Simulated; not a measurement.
# Hf3Te2: relaxation and set-up runs, part 2 of 2

Aim: relax Hf3Te2, then run the references that a scan would need.

DFT PBEsol, scalar-relativistic, plane waves, PAW. The steps go on from the part before.

### Step 4. Reference cell

input.yaml

```yaml
crystal:
  lattice:
    - [-1.8315428478, 1.8315428478, 8.8949947086]
    - [1.8315428478, -1.8315428478, 8.8949947086]
    - [1.8315428478, 1.8315428478, -8.8949947086]
  atoms:
    - { symbol: Hf, position: [0.9044826491, 0.9044826491, 0.0] }
    - { symbol: Hf, position: [0.0955173509, 0.0955173509, 0.0] }
    - { symbol: Hf, position: [0.5, 0.5, 0.0] }
    - { symbol: Te, position: [0.330834074, 0.330834074, 0.0] }
    - { symbol: Te, position: [0.669165926, 0.669165926, 0.0] }
basis:
  ecutwfc: 420
kpoints:
  mp_grid: { grid: [16, 16, 16] }
hamiltonian:
  xc: pbesol
  pseudopotentials: { kind: paw, paw: { folder: soft_1 } }
scf:
  occupations: { method: gaussian, width: 0.15 }
output:
  forces: true
  stress: true
  eigenvalues: true
  write_density: true
  write_potential: true
  elf: true
  volumetric_format: npy
```

Run with:

```console
$ dft run input.yaml --threads 4 --pin off --max-ram 8192MiB --backend cpu --events-out ev --progress --plain --runs-dir out
```

Standard output:

```text
Warning: <dir> the record states the generating functional pbe (its physics header spells it `PBE`), which answers neither for hamiltonian.xc's functional nor for the pbesol family's — results may be inconsistent (PPs are generated against a specific XC)
Warning: <dir> the record states the generating functional pbe (its physics header spells it `PBE`), which answers neither for hamiltonian.xc's functional nor for the pbesol family's — results may be inconsistent (PPs are generated against a specific XC)
Warning: RAYON_NUM_THREADS=4 ignored (pool sized by the plan → 4); use --threads N
basis.fft_grid_basis auto: the FFT boxes are laid along the combinations [[1, -1, 0], [0, 1, 0], [1, 0, 1]] of the cell's own vectors, 5.180, 9.264 and 3.663 Å long. The dense box has 36×64×25 points. Along the cell's own vectors, as sized, it would have 64×64×64, 4.55 times as many. Of the 16 symmetry operations that the crystal satisfies within crystal.symmetry.tolerance (time reversal apart; of a slab, those that keep its plane) the dense box along the cell's own vectors carries 16, and the one as laid loses 14 of those. basis.fft_grid_basis: typed keeps the cell's own vectors: state it where this run's energies or levels are differenced outside the engine with another run's, or held beside a run that keeps those vectors. Those combinations have planes normal to reciprocal vector 3, as the cell's own vectors have. Each planar average written beside output.write_density, output.write_potential has a row for each plane of the box: 25. The volumetric files lie along those combinations, not along the cell's own vectors: a cube or XSF file states them, and fields.json those of NumPy files.
Engine: dft, aarch64-unknown-linux-gnu
Pseudopotentials: kind: paw
Pseudopotential: Hf, paw, valence charge 26, recommended cutoff 420 eV (normal), <dir>
Pseudopotential: Te, paw, valence charge 16, recommended cutoff 420 eV (normal), <dir>
Functional definition: PBEsol
  exchange = pbesol_x
  correlation = pbesol_c
Crystal: 5 atoms, lattice volume = 119.355 Å³
Basis set: ecut = 420 eV, 2361 PW (Γ), FFT grids on a1−a2, a2, a1+a3, exchange–correlation on 72×128×50 points (8 copies of the dense FFT grid, shifted against one another)
Bands: 66, of which v1, the nominal top of the filled ones, is band 55 counted from 1 (54 counted from 0)
Symmetry: 16 space group operations
Space group: I4/mmm (ITA 139), of the structure as read, at distance tolerance 4.9e-5 Å
k-points: 349 of 4096
Non-local potential: Hf, projectors of the file, l = 0: 3, l = 1: 2, l = 2: 2, l = 3: 3
Non-local potential: Te, projectors of the file, l = 0: 2, l = 1: 2, l = 2: 2, l = 3: 1
PAW form: soft (Blöchl's): semilocal exchange-correlation on the pseudo side does not see the compensation charge
PAW frozen core: Hf, regenerated for the run's functional, and the local potential with it (the file was generated under x = pbe(κ = 0.804, μ = 0.2195149727645171), c = pbe(β = 0.06672455060314922))
PAW frozen core: Te, regenerated for the run's functional, and the local potential with it (the file was generated under x = pbe(κ = 0.804, μ = 0.2195149727645171), c = pbe(β = 0.06672455060314922))
PAW one-centre angular grid: Hf, 590 points (default); XC on 64 Gauss nodes
PAW one-centre angular grid: Te, 590 points (default); XC on 64 Gauss nodes
Initial density: superposition of atomic densities (chi_scale 0.1, normalization cell, long waves kept (reshape's long-wave potential 0.96 eV rms))
Initial wavefunctions: pseudopotential atomic-orbital guess
Functional: x = pbesol(κ = 0.804, μ = 0.12345679012345678), c = pbesol(β = 0.046)
SCF iter   1: F=—  HF=-60633.702912 eV  |F-HF|=—  |Δ(HF+E_count)|=         —  Δρ=1.45e-1  dr2=3.01e2  ethr=3.10e-3  ⟨swp⟩=5.9  Hψ=76388  notcnv=0
preconditioner: auto → Kerker (q_TF=auto, 2.691 Å⁻¹)  [metal: Δε(μ)=0.008 eV  Ē_g=20.887 eV  σ=0.150 eV  W_gap=0.03  n_scr=42 (ndim 8)  ℏωp=34.7 eV  f_vac=0.000  D(μ)=1.72/eV (n_scr^D=4)]
SCF iter   2: F=—  HF=-60618.032568 eV  |F-HF|=—  |Δ(HF+E_count)|=    1.57e1  Δρ=9.49e-2  dr2=1.52e2  ethr=3.10e-3  ⟨swp⟩=3.2  Hψ=49468  notcnv=0  defer=861
SCF iter   3: F=—  HF=-60605.071408 eV  |F-HF|=—  |Δ(HF+E_count)|=    1.30e1  Δρ=3.33e-2  dr2=5.96e0  ethr=3.10e-3  ⟨swp⟩=4.2  Hψ=65019  notcnv=0  defer=915
SCF iter   4: F=—  HF=-60603.242718 eV  |F-HF|=—  |Δ(HF+E_count)|=    1.83e0  Δρ=2.63e-2  dr2=1.85e0  ethr=3.10e-3  ⟨swp⟩=3.6  Hψ=57110  notcnv=0  defer=1056
SCF iter   5: F=—  HF=-60602.865773 eV  |F-HF|=—  |Δ(HF+E_count)|=   3.77e-1  Δρ=8.98e-3  dr2=3.30e-1  ethr=1.68e-3  ⟨swp⟩=2.8  Hψ=33659  notcnv=0  defer=1056
SCF iter   6: F=—  HF=-60602.802791 eV  |F-HF|=—  |Δ(HF+E_count)|=   6.30e-2  Δρ=4.15e-3  dr2=5.88e-2  ethr=3.00e-4  ⟨swp⟩=2.3  Hψ=39101  notcnv=0  defer=1000
SCF iter   7: F=—  HF=-60602.806727 eV  |F-HF|=—  |Δ(HF+E_count)|=   3.94e-3  Δρ=3.02e-3  dr2=1.46e-2  ethr=5.34e-5  ⟨swp⟩=2.0  Hψ=41860  notcnv=0  defer=994
SCF iter   8: F=—  HF=-60602.790028 eV  |F-HF|=—  |Δ(HF+E_count)|=   1.67e-2  Δρ=1.24e-3  dr2=2.82e-3  ethr=1.33e-5  ⟨swp⟩=2.1  Hψ=41414  notcnv=0  defer=992
SCF iter   9: F=—  HF=-60602.789714 eV  |F-HF|=—  |Δ(HF+E_count)|=   3.15e-4  Δρ=4.36e-4  dr2=3.07e-4  ethr=2.56e-6  ⟨swp⟩=2.0  Hψ=41395  notcnv=0  defer=986
SCF iter  10: F=—  HF=-60602.789686 eV  |F-HF|=—  |Δ(HF+E_count)|=   2.78e-5  Δρ=1.19e-4  dr2=3.13e-5  ethr=2.79e-7  ⟨swp⟩=2.0  Hψ=34697  notcnv=0  defer=986
SCF iter  11: F=—  HF=-60602.789659 eV  |F-HF|=—  |Δ(HF+E_count)|=   2.64e-5  Δρ=5.04e-5  dr2=3.10e-6  ethr=2.85e-8  ⟨swp⟩=2.0  Hψ=35153  notcnv=0  defer=985
SCF iter  12: F=—  HF=-60602.789659 eV  |F-HF|=—  |Δ(HF+E_count)|=   4.57e-7  Δρ=1.17e-5  dr2=1.86e-7  ethr=2.82e-9  ⟨swp⟩=2.0  Hψ=39744  notcnv=0  defer=985
SCF iter  13: F=-60602.789659 eV  HF=-60602.789659 eV  |F-HF|=2.20e-8  |Δ(HF+E_count)|=   8.62e-8  Δρ=5.63e-6  dr2=3.42e-8  ethr=9.09e-11  ⟨swp⟩=17.8  Hψ=209274  notcnv=0
SCF 1 converged in 13 iterations: F = -60602.789659 eV  dr2 = 3.42e-8
SCF converged after 13 iterations
Free energy (F): -60602.789659 eV
Harris-Foulkes:  -60602.789659 eV  (|F-HF|=2.20e-8)
Internal energy: -60602.763794 eV  (E = F + TS)
E sigma→0 (E₀):  -60602.776727 eV
Entropy (-TS):   -0.025865 eV (-5.173 meV/atom)
Fermi energy:    15.523799 eV
--- Per-component energies (eV) ---
  E_band       = -547.431797
  E_kinetic    = 1575.706413
  E_local      = -26351.849769  (includes V_loc(G=0)·N_el)
  E_nonlocal   = 334.420864
  E_hartree    = 12921.540552
  E_xc         = -1037.939398
  E_vxc        = -969.455359  (∫ρ·V_xc dr)
  E_paw        = -31917.018892  (= ΣΔE_a)
  E_vpaw       = -979.337306  (= ΣTr[D̂ρ^β])
  E_aug_tail   = 0.000446  (compensation charges beyond the density's cutoff)
  E_ewald      = -16132.126801
  E_core_change = 4.502791  (= ΣΔE_core)
  E_smearing   = -0.025865  (= −TS)
  E_closure    = 0.000000  (closes the sum)
  Σ components = -60602.789659   (vs F -60602.789659, Δ=0.00e0)
--- Forces (eV/Å), atoms counted from 1 ---
  atom   1  Hf     0.00000000    -0.00000000     0.01124329
  atom   2  Hf    -0.00000000     0.00000000    -0.01124329
  atom   3  Hf    -0.00000000     0.00000000    -0.00000000
  atom   4  Te    -0.00000000     0.00000000    -0.00404253
  atom   5  Te     0.00000000     0.00000000     0.00404253
  max |Σ_I F_I| component: 5.64e-18 eV/Å
--- Stress (GPa, compression-positive) ---
        0.023465      -0.000000      -0.000000
       -0.000000       0.023465      -0.000000
       -0.000000      -0.000000      -0.019951
  P = ⅓ Tr σ = 0.0090 GPa (0.090 kbar)
--- Band table (eV; the first three rows and the last of 349) ---
  k-point 0: bands = ["-46.4670", "-46.4608", "-45.9123", "-21.4977", "-21.4958", "-21.4882", "-21.4882", "-21.4863", "-21.4851", "-21.4846", "-21.4846", "-21.4802", "-21.4791", "-15.1614", "-15.1432", "-15.1432", "-15.1173", "-15.0779", "-15.0779", "-14.6698", "-14.3903", "-14.3903", "2.3991", "3.1525", "3.5782", "3.5782", "3.5821", "3.5821", "3.5835", "3.5844", "3.5857", "3.5887", "3.5920", "3.5933", "3.5933", "3.5971", "3.5971", "3.6424", "4.1047", "4.1203", "4.1203", "4.1379", "4.1449", "4.1648", "4.1648", "9.0750", "11.9568", "12.1242", "13.2378", "13.7227", "13.7227", "14.2757", "14.2757", "14.4711", "16.6976", "16.7912", "16.7912", "17.2561", "17.4295", "17.6875", "17.8435", "18.1122", "18.1122", "19.1690", "19.6715", "20.5153"]
  k-point 1: bands = ["-46.4666", "-46.4606", "-45.9123", "-21.4974", "-21.4955", "-21.4884", "-21.4880", "-21.4871", "-21.4856", "-21.4848", "-21.4844", "-21.4794", "-21.4783", "-15.1758", "-15.1484", "-15.1286", "-15.1285", "-15.0815", "-15.0781", "-14.6605", "-14.3980", "-14.3921", "2.4693", "3.2034", "3.5779", "3.5784", "3.5821", "3.5824", "3.5830", "3.5842", "3.5861", "3.5892", "3.5924", "3.5931", "3.5941", "3.5966", "3.5967", "3.6487", "4.1059", "4.1197", "4.1200", "4.1384", "4.1448", "4.1647", "4.1648", "9.1747", "11.9438", "12.0722", "13.1700", "13.2660", "13.5671", "14.1427", "14.2091", "14.8617", "16.4805", "16.8129", "16.8292", "17.0805", "17.3211", "17.8252", "17.8619", "18.2611", "18.2948", "19.0620", "19.5333", "20.6356"]
  k-point 2: bands = ["-46.4655", "-46.4599", "-45.9123", "-21.4965", "-21.4947", "-21.4889", "-21.4885", "-21.4873", "-21.4869", "-21.4852", "-21.4844", "-21.4772", "-21.4761", "-15.1897", "-15.1634", "-15.1579", "-15.1167", "-15.0919", "-15.0742", "-14.6411", "-14.4166", "-14.3973", "2.6698", "3.3344", "3.5771", "3.5789", "3.5814", "3.5820", "3.5833", "3.5841", "3.5874", "3.5904", "3.5924", "3.5936", "3.5953", "3.5957", "3.5973", "3.6783", "4.1104", "4.1183", "4.1194", "4.1399", "4.1447", "4.1645", "4.1648", "9.4660", "11.8577", "11.8703", "12.5998", "12.9223", "13.3058", "13.8382", "14.1602", "15.2141", "16.0715", "16.1662", "17.0372", "17.0880", "17.3985", "17.9655", "18.1125", "18.6691", "18.6848", "18.9148", "19.6220", "20.5815"]
  k-point 348: bands = ["-46.4670", "-46.4608", "-45.9123", "-21.4968", "-21.4967", "-21.4883", "-21.4883", "-21.4863", "-21.4851", "-21.4846", "-21.4846", "-21.4802", "-21.4791", "-15.1608", "-15.1432", "-15.1432", "-15.1178", "-15.0778", "-15.0778", "-14.6699", "-14.3903", "-14.3903", "2.5231", "2.9941", "3.5782", "3.5782", "3.5821", "3.5821", "3.5835", "3.5844", "3.5887", "3.5920", "3.5932", "3.5932", "3.5972", "3.5972", "3.5995", "3.6108", "4.1003", "4.1203", "4.1203", "4.1379", "4.1449", "4.1648", "4.1648", "10.0410", "10.2870", "12.7444", "13.2237", "13.6945", "13.6945", "14.3197", "14.3197", "14.5145", "16.6989", "16.7887", "16.7887", "17.1806", "17.5646", "17.8402", "17.8824", "18.0213", "18.0213", "18.7703", "19.5225", "20.6537"]
```

Run time: 79 s. Hardware: 4 threads of Arm Neoverse V2, shared host; peak memory 1.8 GiB.

Axes a, b and c in the maps are those of this run's conventional cell (a, b, c = 3.663, 3.663, 17.790 Å).

Density in a lattice plane of the grid's cell (edges 3.66 and 17.79 Å, at 0.000 of the third edge), which holds Hf and Te.

Ten even steps from '0' (0.04 e/Å³) to '9' (59.62 e/Å³):
```
000000
900000
000000
000000
000000
000000
100000
000000
000000
900000
000000
000000
100000
000000
000000
000000
000000
900000
000000
000000
```
Columns run along the first of these edges and rows up along the second, over one cell in 6 and 20 even steps from the bottom left corner. Atoms in the plane (fractional): Hf at (0.00, 0.90), Hf at (0.00, 0.10), Hf at (0.00, 0.50), Te at (0.00, 0.33), Te at (0.00, 0.67).

ELF in the same plane.

Values, 12 rows by 6 columns:
```
0.86 0.73 0.15 0.51 0.15 0.73
0.07 0.08 0.18 0.20 0.18 0.08
0.63 0.46 0.09 0.03 0.09 0.46
0.05 0.21 0.59 0.20 0.59 0.21
0.31 0.38 0.48 0.51 0.48 0.38
0.85 0.76 0.11 0.45 0.11 0.76
0.31 0.38 0.48 0.51 0.48 0.38
0.05 0.21 0.59 0.20 0.59 0.21
0.63 0.46 0.09 0.03 0.09 0.46
0.07 0.08 0.18 0.20 0.18 0.08
0.86 0.73 0.15 0.51 0.15 0.73
0.49 0.59 0.57 0.45 0.57 0.59
```
Columns run along the first of these edges and rows up along the second, over one cell in 6 and 12 even steps from the bottom left corner. Atoms in the plane (fractional): Hf at (0.00, 0.90), Hf at (0.00, 0.10), Hf at (0.00, 0.50), Te at (0.00, 0.33), Te at (0.00, 0.67).

Both are smooth fields of the valence electrons: close to the nuclei they are not physical.

The highest ELF values outside the cores: 0.71 beside Te, off the lines to its neighbours, 1.3 Å from Te; 0.70 between the atoms, 2.0 Å from Hf.

### Step 5. Zone-centre phonons by finite displacements

Edit input.yaml of step 4 so:

```diff
@@ -21,8 +21,8 @@
 output:
-  forces: true
-  stress: true
   eigenvalues: true
-  write_density: true
-  write_potential: true
-  elf: true
-  volumetric_format: npy
+phonons:
+  method: fd
+  supercell: [1, 1, 1]
+  amplitude: 0.02
+  eigenvectors: true
+  dielectric: false
```

Run with:

```console
$ dft run input.yaml --threads 4 --pin off --max-ram 8192MiB --backend cpu --events-out ev --progress --plain --runs-dir out
```

Standard output:

```text
Warning: <dir> the record states the generating functional pbe (its physics header spells it `PBE`), which answers neither for hamiltonian.xc's functional nor for the pbesol family's — results may be inconsistent (PPs are generated against a specific XC)
Warning: <dir> the record states the generating functional pbe (its physics header spells it `PBE`), which answers neither for hamiltonian.xc's functional nor for the pbesol family's — results may be inconsistent (PPs are generated against a specific XC)
Warning: RAYON_NUM_THREADS=4 ignored (pool sized by the plan → 4); use --threads N
[... 7 set-up lines as earlier in the session ...]
Crystal: 5 atoms, lattice volume = 119.355 Å³
Basis set: ecut = 420 eV, 2361 PW (Γ), exchange–correlation on 128×128×128 points (8 copies of the dense FFT grid, shifted against one another)
Bands: 66, of which v1, the nominal top of the filled ones, is band 55 counted from 1 (54 counted from 0)
[... 1 set-up line as earlier in the session ...]
k-points: 349 of 4096
[... 10 set-up lines as earlier in the session ...]
SCF iter   1: F=—  HF=-60633.702981 eV  |F-HF|=—  |Δ(HF+E_count)|=         —  Δρ=1.45e-1  dr2=3.01e2  ethr=3.10e-3  ⟨swp⟩=6.0  Hψ=76376  notcnv=0
preconditioner: auto → Kerker (q_TF=auto, 2.691 Å⁻¹)  [metal: Δε(μ)=0.008 eV  Ē_g=20.887 eV  σ=0.150 eV  W_gap=0.03  n_scr=42 (ndim 8)  ℏωp=34.7 eV  f_vac=0.000  D(μ)=1.72/eV (n_scr^D=4)]
SCF iter   2: F=—  HF=-60618.032753 eV  |F-HF|=—  |Δ(HF+E_count)|=    1.57e1  Δρ=9.49e-2  dr2=1.52e2  ethr=3.10e-3  ⟨swp⟩=3.2  Hψ=49464  notcnv=0  defer=861
SCF iter   3: F=—  HF=-60605.073638 eV  |F-HF|=—  |Δ(HF+E_count)|=    1.30e1  Δρ=3.34e-2  dr2=5.97e0  ethr=3.10e-3  ⟨swp⟩=4.2  Hψ=64975  notcnv=0  defer=918
SCF iter   4: F=—  HF=-60603.242839 eV  |F-HF|=—  |Δ(HF+E_count)|=    1.83e0  Δρ=2.63e-2  dr2=1.85e0  ethr=3.10e-3  ⟨swp⟩=3.6  Hψ=57216  notcnv=0  defer=1059
SCF iter   5: F=—  HF=-60602.865893 eV  |F-HF|=—  |Δ(HF+E_count)|=   3.77e-1  Δρ=8.98e-3  dr2=3.30e-1  ethr=1.68e-3  ⟨swp⟩=2.8  Hψ=33623  notcnv=0  defer=1060
SCF iter   6: F=—  HF=-60602.802676 eV  |F-HF|=—  |Δ(HF+E_count)|=   6.32e-2  Δρ=4.14e-3  dr2=5.87e-2  ethr=3.00e-4  ⟨swp⟩=2.3  Hψ=39094  notcnv=0  defer=1002
SCF iter   7: F=—  HF=-60602.806512 eV  |F-HF|=—  |Δ(HF+E_count)|=   3.84e-3  Δρ=3.00e-3  dr2=1.44e-2  ethr=5.33e-5  ⟨swp⟩=2.0  Hψ=41869  notcnv=0  defer=997
SCF iter   8: F=—  HF=-60602.790085 eV  |F-HF|=—  |Δ(HF+E_count)|=   1.64e-2  Δρ=1.24e-3  dr2=2.82e-3  ethr=1.31e-5  ⟨swp⟩=2.1  Hψ=41414  notcnv=0  defer=995
SCF iter   9: F=—  HF=-60602.789765 eV  |F-HF|=—  |Δ(HF+E_count)|=   3.20e-4  Δρ=4.35e-4  dr2=3.06e-4  ethr=2.56e-6  ⟨swp⟩=2.0  Hψ=41395  notcnv=0  defer=989
SCF iter  10: F=—  HF=-60602.789737 eV  |F-HF|=—  |Δ(HF+E_count)|=   2.78e-5  Δρ=1.19e-4  dr2=3.11e-5  ethr=2.78e-7  ⟨swp⟩=2.0  Hψ=34707  notcnv=0  defer=989
[... 5 lines left out ...]
SCF 1 converged in 15 iterations: F = -60602.789659 eV  dr2 = 9.69e-10
Symmetry: 4 space group operations
k-points: 621 of 4096 (time reversal used)
Initial density: handed on by an earlier stage of this run
Initial wavefunctions: those handed on with the density
[... 2 lines left out ...]
preconditioner: auto → Kerker (q_TF=auto, 2.691 Å⁻¹)  [metal: Δε(μ)=0.001 eV  Ē_g=16.526 eV  σ=0.150 eV  W_gap=0.00  n_scr=42 (ndim 8)  ℏωp=31.2 eV  f_vac=0.006  D(μ)=2.29/eV (n_scr^D=12)]
[... 9 lines left out ...]
SCF 2 converged in 10 iterations: F = -60602.788538 eV  dr2 = 8.47e-12
Symmetry: 8 space group operations
k-points: 349 of 4096 (time reversal used)
[... 2 lines left out ...]
preconditioner: auto → Kerker (q_TF=auto, 2.691 Å⁻¹)  [metal: Δε(μ)=0.002 eV  Ē_g=16.526 eV  σ=0.150 eV  W_gap=0.01  n_scr=42 (ndim 8)  ℏωp=31.2 eV  f_vac=0.006  D(μ)=2.31/eV (n_scr^D=12)]
[... 12 lines left out ...]
SCF 3 converged in 13 iterations: F = -60602.786877 eV  dr2 = 6.08e-11
Symmetry: 2 space group operations
k-points: 1098 of 4096 (time reversal used)
iter 1 solved again at ethr=1.43e-6 eV; its pass at ethr=3.10e-3 eV (dr2=1.57e-3 eV) is discarded
SCF iter   1: F=—  HF=-60602.788251 eV  |F-HF|=—  |Δ(HF+E_count)|=         —  Δρ=1.01e-3  dr2=1.52e-3  ethr=1.43e-6  ⟨swp⟩=2.2  Hψ=301252  notcnv=0  defer=2854
preconditioner: auto → Kerker (q_TF=auto, 2.691 Å⁻¹)  [metal: Δε(μ)=0.001 eV  Ē_g=16.526 eV  σ=0.150 eV  W_gap=0.00  n_scr=42 (ndim 8)  ℏωp=31.2 eV  f_vac=0.006  D(μ)=2.30/eV (n_scr^D=12)]
SCF iter   2: F=—  HF=-60602.787923 eV  |F-HF|=—  |Δ(HF+E_count)|=   3.29e-4  Δρ=5.83e-4  dr2=6.02e-4  ethr=1.38e-6  ⟨swp⟩=1.0  Hψ=69140  notcnv=0  defer=2854
SCF iter   3: F=—  HF=-60602.787758 eV  |F-HF|=—  |Δ(HF+E_count)|=   1.65e-4  Δρ=1.84e-4  dr2=2.00e-5  ethr=5.47e-7  ⟨swp⟩=2.0  Hψ=115330  notcnv=0  defer=2854
SCF iter   4: F=—  HF=-60602.787752 eV  |F-HF|=—  |Δ(HF+E_count)|=   5.70e-6  Δρ=6.84e-5  dr2=6.05e-6  ethr=1.82e-8  ⟨swp⟩=2.0  Hψ=128088  notcnv=0  defer=2854
SCF iter   5: F=—  HF=-60602.787699 eV  |F-HF|=—  |Δ(HF+E_count)|=   5.35e-5  Δρ=2.89e-5  dr2=9.39e-7  ethr=5.50e-9  ⟨swp⟩=2.0  Hψ=115218  notcnv=0  defer=2854
SCF iter   6: F=—  HF=-60602.787698 eV  |F-HF|=—  |Δ(HF+E_count)|=   3.41e-7  Δρ=9.06e-6  dr2=4.88e-8  ethr=8.54e-10  ⟨swp⟩=2.0  Hψ=128429  notcnv=0  defer=2854
SCF iter   7: F=—  HF=-60602.787698 eV  |F-HF|=—  |Δ(HF+E_count)|=   1.36e-8  Δρ=1.96e-6  dr2=3.35e-9  ethr=4.43e-11  ⟨swp⟩=2.0  Hψ=128550  notcnv=0  defer=2854
SCF iter   8: F=—  HF=-60602.787698 eV  |F-HF|=—  |Δ(HF+E_count)|=  7.13e-10  Δρ=7.05e-7  dr2=5.01e-10  ethr=3.05e-12  ⟨swp⟩=2.0  Hψ=117718  notcnv=0  defer=2854
SCF iter   9: F=—  HF=-60602.787698 eV  |F-HF|=—  |Δ(HF+E_count)|=  3.93e-10  Δρ=3.09e-7  dr2=1.22e-10  ethr=1.00e-12  ⟨swp⟩=5.8  Hψ=327881  notcnv=0
Step cancelled. What follows is not a result of the run: it is the report of the last solve that finished, which converged after 13 SCF iterations.
Free energy (F): -60602.786877 eV
Harris-Foulkes:  -60602.786877 eV  (|F-HF|=2.91e-11)
Internal energy: -60602.760998 eV  (E = F + TS)
E sigma→0 (E₀):  -60602.773938 eV
Entropy (-TS):   -0.025879 eV (-5.176 meV/atom)
Fermi energy:    15.524128 eV
--- Per-component energies (eV) ---
  E_band       = -547.438946
  E_kinetic    = 1575.719395
  E_local      = -26352.498045  (includes V_loc(G=0)·N_el)
  E_nonlocal   = 334.418945
  E_hartree    = 12921.860917
  E_xc         = -1037.942954
  E_vxc        = -969.459965  (∫ρ·V_xc dr)
  E_paw        = -31917.018346  (= ΣΔE_a)
  E_vpaw       = -979.341287  (= ΣTr[D̂ρ^β])
  E_aug_tail   = 0.000446  (compensation charges beyond the density's cutoff)
  E_ewald      = -16131.804146
  E_core_change = 4.502791  (= ΣΔE_core)
  E_smearing   = -0.025879  (= −TS)
  E_closure    = 0.000000  (closes the sum)
  Σ components = -60602.786877   (vs F -60602.786877, Δ=0.00e0)
--- Forces (eV/Å), atoms counted from 1 ---
  atom   1  Hf     0.00000000     0.00000000     0.07238840
  atom   2  Hf     0.00000000     0.00000000     0.05033023
  atom   3  Hf    -0.00000000    -0.00000000    -0.27821174
  atom   4  Te     0.00000000     0.00000000     0.07100047
  atom   5  Te     0.00000000    -0.00000000     0.08449408
  max |Σ_I F_I| component: 1.44e-6 eV/Å
End of that report.
Error: SIGTERM received: cancelled by the caller after 9 completed SCF iterations
```

Wall time 8.8 min (4 threads of Arm Neoverse V2, shared host).

The run hit its time limit, so its numbers aren't used.

### Step 6. What came out

What follows sums up all 2 parts. Changes of volume or cell count from the first structure of part 1.

```
                   quantity                                                                       value
relaxed cell (conventional)  a = 3.663 Å, b = 3.663 Å, c = 17.790 Å, α = 90.00°, β = 90.00°, γ = 90.00°
       space group (0.01 Å)                                                            I4/mmm (No. 139)
                     volume                                                               23.87 Å³/atom
            gap on the mesh                                                                none (metal)
```

**Reading.** Relaxation lowered the volume by 6.0 %. Spin-orbit coupling is left out for Hf, Te.
